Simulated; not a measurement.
Nb3Te3As, space group P6_3/m, a conversion between chain and input file

Program: the program's Python interface.

Input file `input.yaml`:
```yaml
crystal:
  lattice:
    - [10.522697, 0.0, 0.0]
    - [-5.261348, 9.112922, 0.0]
    - [0.0, 0.0, 3.582944]
  atoms:
    - { symbol: Nb, position: [0.620648, 0.124759, 0.75] }
    - { symbol: Nb, position: [0.50411, 0.379352, 0.75] }
    - { symbol: Nb, position: [0.379352, 0.875241, 0.25] }
    - { symbol: Nb, position: [0.875241, 0.49589, 0.75] }
    - { symbol: Nb, position: [0.49589, 0.620648, 0.25] }
    - { symbol: Nb, position: [0.124759, 0.50411, 0.25] }
    - { symbol: Te, position: [0.721823, 0.669864, 0.75] }
    - { symbol: Te, position: [0.278177, 0.330136, 0.25] }
    - { symbol: Te, position: [0.669864, 0.948041, 0.25] }
    - { symbol: Te, position: [0.948041, 0.278177, 0.75] }
    - { symbol: Te, position: [0.051959, 0.721823, 0.25] }
    - { symbol: Te, position: [0.330136, 0.051959, 0.75] }
    - { symbol: As, position: [0.333333, 0.666667, 0.75] }
    - { symbol: As, position: [0.666667, 0.333333, 0.25] }
kpoints:
  mp_grid: { grid: [3, 3, 7] }
hamiltonian:
  xc: r2scan
scf:
  occupations: { method: cold, width: 0.15 }
basis:
  ecutwfc: "560 eV"
output:
  stress: true
  eigenvalues: true
```

The cells in order, each with its output:

```python
import dft as az
```

```python
model = az.Calculation.from_yaml("input.yaml")
print(model.to_python())
```

    (
        az.Lattice.of(((10.522697, 0.0, 0.0), (-5.261348, 9.112922, 0.0), (0.0, 0.0, 3.582944)))
        .atom("Nb", (0.620648, 0.124759, 0.75))
        .atom("Nb", (0.50411, 0.379352, 0.75))
        .atom("Nb", (0.379352, 0.875241, 0.25))
        .atom("Nb", (0.875241, 0.49589, 0.75))
        .atom("Nb", (0.49589, 0.620648, 0.25))
        .atom("Nb", (0.124759, 0.50411, 0.25))
        .atom("Te", (0.721823, 0.669864, 0.75))
        .atom("Te", (0.278177, 0.330136, 0.25))
        .atom("Te", (0.669864, 0.948041, 0.25))
        .atom("Te", (0.948041, 0.278177, 0.75))
        .atom("Te", (0.051959, 0.721823, 0.25))
        .atom("Te", (0.330136, 0.051959, 0.75))
        .atom("As", (0.333333, 0.666667, 0.75))
        .atom("As", (0.666667, 0.333333, 0.25))
        .calculation()
        .basis(cutoff=560.0)
        .kpoints(3, 3, 7)
        .functional("r2scan")
        .occupations(method="cold", width=0.15)
        .stress()
        .band_table(publish=True)
    )

The input is only written out: it wasn't run, and its settings aren't tested. The structure comes from a database and needn't be a stable phase.

Cost: the run behind this (14 atoms in its input) took 0.4 s on one thread of Arm Neoverse V2. The host was shared with other jobs. The program was a development build.
